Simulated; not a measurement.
**Ag: response to strain**

Aim: deform Ag (equal xy, yz and zx engineering shear strains of -2 %) and compute stress, forces and field gradients with LAPW, PAW and all-electron datasets made for the crystal.

Method: DFT LDA, scalar-relativistic.

### Step 1. The structure to begin with

Symmetry: P6_3/mmc, No. 194, hexagonal system. The conventional cell has a = 2.930 Å, b = 2.930 Å, c = 4.790 Å, α = 90.00°, β = 90.00°, γ = 120.00°. Ag (site symmetry -6m2) is surrounded by 12 Ag at 2.93 Å.

Coordinates:

```cif
data_structure
_symmetry_space_group_name_H-M 'P 1'
_symmetry_Int_Tables_number 1
_cell_length_a 2.9300
_cell_length_b 2.9300
_cell_length_c 4.7900
_cell_angle_alpha 90.000
_cell_angle_beta 90.000
_cell_angle_gamma 120.000
_cell_volume 35.61
loop_
_atom_site_label
_atom_site_type_symbol
_atom_site_fract_x
_atom_site_fract_y
_atom_site_fract_z
_atom_site_occupancy
Ag1 Ag 0.33333 0.66667 0.25000 1
Ag2 Ag 0.66667 0.33333 0.75000 1
```

Atoms are numbered in the order of the input: Ag1, Ag2.

### Step 2. The deformed structure

Space group P6_3/mmc before, P-1 after.

### Step 3. LAPW, all electrons

input.yaml

```yaml
crystal:
  lattice:
    - [2.9299980804, -0.0292999808, -0.0292999808]
    - [-1.4903735679, 2.5521027611, -0.0107245373]
    - [-0.0479, -0.0479, 4.79]
  atoms:
    - { symbol: Ag, position: [0.3333333333, 0.6666666667, 0.25] }
    - { symbol: Ag, position: [0.6666666667, 0.3333333333, 0.75] }
kpoints:
  mp_grid: { grid: [14, 14, 8] }
  band_path:
    path:
      - [0.0, 0.0, 0.0]
      - [0.0, 0.0, 0.5]
      - [-0.5, 0.5, 0.0]
      - [0.0, 0.0, 0.0]
      - [0.0, -0.5, 0.0]
      - [-0.5, 0.0, 0.5]
      - [0.0, 0.0, 0.0]
      - [-0.5, 0.0, 0.0]
      - [0.0, -0.5, 0.5]
    npoints: 5
scf:
  occupations: { method: fermi_dirac, width: 0.05 }
hamiltonian:
  xc: lda
  pseudopotentials: { kind: all_electron, lapw: { basis_error: 0.00025 } }
output:
  forces: true
  stress: true
  eigenvalues: true
```

Command:

```sh
dft run input.yaml --threads 1 --pin off --max-ram 3072MiB --backend cpu --events-out ev --progress --plain --runs-dir out
```

The log of the run, shortened:

```text
LAPW: plane waves up to 8.530 Å⁻¹, error target 2.5e-4 eV per atom; small_component_spin mean_spin; Ag in spheres of 1.443 Å, 29 of its electrons in bands, Dirac shells []
[...]
Pseudopotentials: kind: all_electron
Pseudopotential: Ag, LAPW, valence charge 29, Koelling and Harmon's equation, gaussian nucleus
Functional definition: SPW92
[...]
Crystal: 2 atoms, lattice volume = 35.602 Å³
Basis set: ecut = 277.1902587537548 eV, 369 PW (Γ), FFT grids on a1+a2, −a1, a3, exchange–correlation at level 2
Bands: 35, of which v1, the nominal top of the filled ones, is band 29 counted from 1 (28 counted from 0)
Symmetry: 2 space group operations
Space group: P-1 (ITA 2), of the structure as read, at distance tolerance 3.3e-5 Å
k-points: 788 of 1568
[...]
SCF iter   1: F=—  HF=-289048.505067 eV  |F-HF|=—  |Δ(HF+E_count)|=         —  Δρ=2.12e-2  dr2=9.95e-2  ethr=1.71e-4  ⟨swp⟩=3.0  Hψ=170572  notcnv=0
[...]
SCF iter   8: F=-289047.941122 eV  HF=-289047.941122 eV  |F-HF|=1.11e-9  |Δ(HF+E_count)|=   3.77e-8  Δρ=2.14e-6  dr2=1.84e-9  ethr=2.61e-10  ⟨swp⟩=2.4  Hψ=79990  notcnv=0
[...]
NSCF: frozen V_eff on 41 k-points
SCF converged after 8 iterations
Free energy (F): -289047.941122 eV
[...]
E sigma→0 (E₀):  -289047.938571 eV
Entropy (-TS):   -0.005102 eV (-2.551 meV/atom)
Fermi energy:    17.321348 eV
[...]
--- Forces (eV/Å), atoms counted from 1 ---
  atom   1  Ag     0.01885315    -0.00010442     0.00420103
  atom   2  Ag    -0.01885315     0.00010442    -0.00420103
[...]
--- Stress (GPa, compression-positive) ---
      -10.483015       0.548218       0.512493
        0.548218     -10.456819       0.517238
        0.512493       0.517238     -10.620356
  P = ⅓ Tr σ = -10.5201 GPa (-105.201 kbar)
--- Band table (eV; the first three rows and the last of 788) ---
[...]
```

Run time: 3.9 min. Hardware: 1 thread of Intel Xeon Platinum 8375C at 2.90GHz (Ice Lake), shared host; peak memory 2.3 GiB.

In short: pressure -10.52 GPa; no gap; largest force 0.019 eV/Å.

### Step 4. PAW with frozen cores

input.yaml

```yaml
crystal:
  lattice:
    - [2.9299980804, -0.0292999808, -0.0292999808]
    - [-1.4903735679, 2.5521027611, -0.0107245373]
    - [-0.0479, -0.0479, 4.79]
  atoms:
    - { symbol: Ag, position: [0.3333333333, 0.6666666667, 0.25] }
    - { symbol: Ag, position: [0.6666666667, 0.3333333333, 0.75] }
kpoints:
  mp_grid: { grid: [14, 14, 8] }
scf:
  occupations: { method: fermi_dirac, width: 0.05 }
hamiltonian:
  xc: lda
  pseudopotentials: { kind: paw }
output:
  forces: true
  stress: true
  eigenvalues: true
  efg: { contact_densities: true }
  write_density: true
  write_potential: true
  elf: true
  volumetric_format: npy
```

Command:

```sh
dft run input.yaml --threads 1 --pin off --max-ram 3072MiB --backend cpu --events-out ev --progress --plain --runs-dir out
```

The log of the run, shortened:

```text
Ag: output.efg is read without spin–orbit coupling, which moves field gradients at and beside such atoms by some per cent and up to a factor of two; PAW files take it under magnetization.noncollinear and magnetization.spin_orbit
[...]
Pseudopotentials: kind: paw
Pseudopotential: Ag, paw, valence charge 19, recommended cutoff 420 eV (normal)
[... 1 set-up line as earlier in the session ...]
[...]
Crystal: 2 atoms, lattice volume = 35.602 Å³
Basis set: ecut = 420 eV, 691 PW (Γ)
Bands: 23, of which v1, the nominal top of the filled ones, is band 19 counted from 1 (18 counted from 0)
[... 2 set-up lines as earlier in the session ...]
k-points: 788 of 1568
[...]
SCF iter   1: F=—  HF=-14916.172801 eV  |F-HF|=—  |Δ(HF+E_count)|=         —  Δρ=1.36e-2  dr2=5.59e-2  ethr=1.77e-3  ⟨swp⟩=4.9  Hψ=67524  notcnv=0
[...]
Free energy (F): -14916.156613 eV
[...]
E sigma→0 (E₀):  -14916.154066 eV
Entropy (-TS):   -0.005094 eV (-2.547 meV/atom)
Fermi energy:    15.939675 eV
[...]
--- Forces (eV/Å), atoms counted from 1 ---
  atom   1  Ag     0.01887487    -0.00009794     0.00415908
  atom   2  Ag    -0.01887487     0.00009794    -0.00415908
[...]
--- Stress (GPa, compression-positive) ---
      -10.480191       0.549502       0.512375
        0.549502     -10.452966       0.517218
        0.512375       0.517218     -10.619240
  P = ⅓ Tr σ = -10.5175 GPa (-105.175 kbar)
--- PAW observables at the nuclei: V_zz in 10²¹ V/m², potentials from the cell's mean, atoms counted from 1 ---
  atom   1  Ag V_zz =    +0.411719   η = 0.5582   by run symmetry: allowed
            electrostatic potential = -7481.963843 V   contact ρ = 944548.600332 e/Å³
  atom   2  Ag V_zz =    +0.411719   η = 0.5582   by run symmetry: allowed
            electrostatic potential = -7481.963843 V   contact ρ = 944548.600332 e/Å³
--- Band table (eV; the first three rows and the last of 788) ---
[... band rows left out ...]
[...]
```

Run time: 29 s. Hardware: 1 thread of Intel Xeon Platinum 8375C at 2.90GHz (Ice Lake), shared host; peak memory 0.73 GiB.

Result: pressure -10.52 GPa; no gap; largest force 0.019 eV/Å; Vzz Ag1 0.41 (η = 0.56) (10²¹ V/m²).

Density in a lattice plane of the grid's cell (edges 2.93 and 4.79 Å, at 0.333 of the third edge), which holds Ag.

Ten even steps from ' ' (0.13 e/Å³) to '@' (20.18 e/Å³):
```
                            
                ........    
              ..--====::..  
            ..--**%%##++::  
            ..==##@@@@**--..
            ..--**%%##++::  
              ::--====::..  
                ......      
                            
                            
                            
                            
                            
                            
                            
                            
                            
                            
                            
                            
```
Columns run along the first of these edges and rows up along the second, over one cell in 14 and 20 even steps from the bottom left corner. Atoms in the plane (fractional): Ag at (0.67, 0.75).

ELF in the same plane.

Values, 12 rows by 8 columns:
```
0.17 0.17 0.17 0.19 0.30 0.40 0.39 0.27
0.24 0.17 0.17 0.31 0.53 0.66 0.64 0.47
0.28 0.16 0.18 0.38 0.63 0.84 0.78 0.55
0.23 0.16 0.17 0.32 0.54 0.66 0.63 0.47
0.17 0.17 0.17 0.20 0.32 0.40 0.38 0.26
0.16 0.16 0.16 0.16 0.17 0.18 0.18 0.17
0.17 0.18 0.18 0.17 0.17 0.18 0.18 0.17
0.23 0.30 0.28 0.20 0.17 0.18 0.18 0.18
0.29 0.37 0.35 0.23 0.17 0.18 0.17 0.18
0.24 0.31 0.29 0.20 0.17 0.18 0.18 0.18
0.18 0.19 0.18 0.17 0.17 0.18 0.18 0.17
0.16 0.17 0.16 0.16 0.17 0.18 0.18 0.17
```
Columns run along the first of these edges and rows up along the second, over one cell in 8 and 12 even steps from the bottom left corner. Atoms in the plane (fractional): Ag at (0.67, 0.75).

Both are smooth fields of the valence electrons: close to the nuclei they are not physical.

### Step 5. Datasets made for this crystal

Changes to input.yaml since step 4:

```diff
@@ -14,3 +14,3 @@
   xc: lda
-  pseudopotentials: { kind: paw }
+  pseudopotentials: { kind: all_electron, datasets: crystal }
 output:
@@ -20,5 +20 @@
   efg: { contact_densities: true }
-  write_density: true
-  write_potential: true
-  elf: true
-  volumetric_format: npy
```

Command:

```sh
dft run input.yaml --threads 1 --pin off --max-ram 3072MiB --backend cpu --events-out ev --progress --plain --runs-dir out
```

The log of the run, shortened:

```text
[...]
Ag: output.efg is read without spin–orbit coupling, which moves field gradients at and beside such atoms by some per cent and up to a factor of two; PAW files take it under magnetization.noncollinear and magnetization.spin_orbit
[...]
[... 1 set-up line as earlier in the session ...]
Pseudopotential: Ag, paw, valence charge 19, recommended cutoff 260 eV (normal), Koelling and Harmon's equation, gaussian nucleus
[... 1 set-up line as earlier in the session ...]
[...]
Crystal: 2 atoms, lattice volume = 35.602 Å³
Basis set: ecut = 260 eV, 327 PW (Γ)
Bands: 15, of which v1, the nominal top of the filled ones, is band 11 counted from 1 (10 counted from 0)
[... 2 set-up lines as earlier in the session ...]
k-points: 788 of 1568
[...]
  atom   1  Ag     0.01885333    -0.00010412     0.00410252
  atom   2  Ag    -0.01885333     0.00010412    -0.00410252
[...]
--- Stress (GPa, compression-positive) ---
      -10.481539       0.548072       0.512416
        0.548072     -10.455354       0.517172
        0.512416       0.517172     -10.618662
  P = ⅓ Tr σ = -10.5185 GPa (-105.185 kbar)
  It holds what live shells' own plane waves past their cutoff add
--- PAW observables at the nuclei: V_zz in 10²¹ V/m², potentials from the cell's mean, atoms counted from 1 ---
  atom   1  Ag V_zz =    +0.420773   η = 0.5586   by run symmetry: allowed
            electrostatic potential = -7477.859326 V   contact ρ = 944529.399528 e/Å³
  atom   2  Ag V_zz =    +0.420773   η = 0.5586   by run symmetry: allowed
            electrostatic potential = -7477.859326 V   contact ρ = 944529.399528 e/Å³
--- Band table (eV; the first three rows and the last of 788) ---
  k-point 0: bands = ["9.8192", "11.2450", "12.7541", "12.7780", "12.9503", "13.0110", "13.1620", "13.4054", "13.4470", "14.3615", "14.3912", "17.0331", "20.6643"]
[...]
```

Wall time 62 s (1 thread of Intel Xeon Platinum 8375C at 2.90GHz (Ice Lake), shared host); peak memory 1.3 GiB.

Read from it: pressure -10.52 GPa; no gap; largest force 0.019 eV/Å; Vzz Ag1 0.42 (η = 0.56) (10²¹ V/m²).

### Step 6. Stress and forces compared

Stress (GPa, compression positive):

| method | xx | yy | zz | yz | xz | xy |
| --- | --- | --- | --- | --- | --- | --- |
| LAPW | -10.48 | -10.46 | -10.62 | 0.52 | 0.51 | 0.55 |
| PAW | -10.48 | -10.45 | -10.62 | 0.52 | 0.51 | 0.55 |
| crystal datasets | -10.48 | -10.46 | -10.62 | 0.52 | 0.51 | 0.55 |

Forces (eV/Å):

| atom | LAPW x | LAPW y | LAPW z | PAW x | PAW y | PAW z | crystal datasets x | crystal datasets y | crystal datasets z |
| --- | --- | --- | --- | --- | --- | --- | --- | --- | --- |
| Ag1 | 0.019 | 0.000 | 0.004 | 0.019 | 0.000 | 0.004 | 0.019 | 0.000 | 0.004 |
| Ag2 | -0.019 | 0.000 | -0.004 | -0.019 | 0.000 | -0.004 | -0.019 | 0.000 | -0.004 |

| method | pressure (GPa) | largest force (eV/Å) | Vzz Ag1 (10²¹ V/m²) | SCF cycles, all passes |
| --- | --- | --- | --- | --- |
| LAPW | -10.52 | 0.019 | – | 8 |
| PAW | -10.52 | 0.019 | 0.41 | 6 |
| crystal datasets | -10.52 | 0.019 | 0.42 | 9 |

### Step 7. Outcome

| quantity | value |
| --- | --- |
| pressure | LAPW -10.52, PAW -10.52, crystal datasets -10.52 GPa |
| largest shear or deviatoric stress (LAPW) | 0.55 GPa |

**Reading.** The largest part of the stress beyond the pressure is 0.55 GPa in size, in the xy component; the atoms are carried along and not relaxed. No run of the undeformed cell stands beside it, so the pressure holds what the given cell had before the change. PAW: stress within 0.01 GPa of LAPW. Crystal datasets: stress within 0.01 GPa of LAPW.
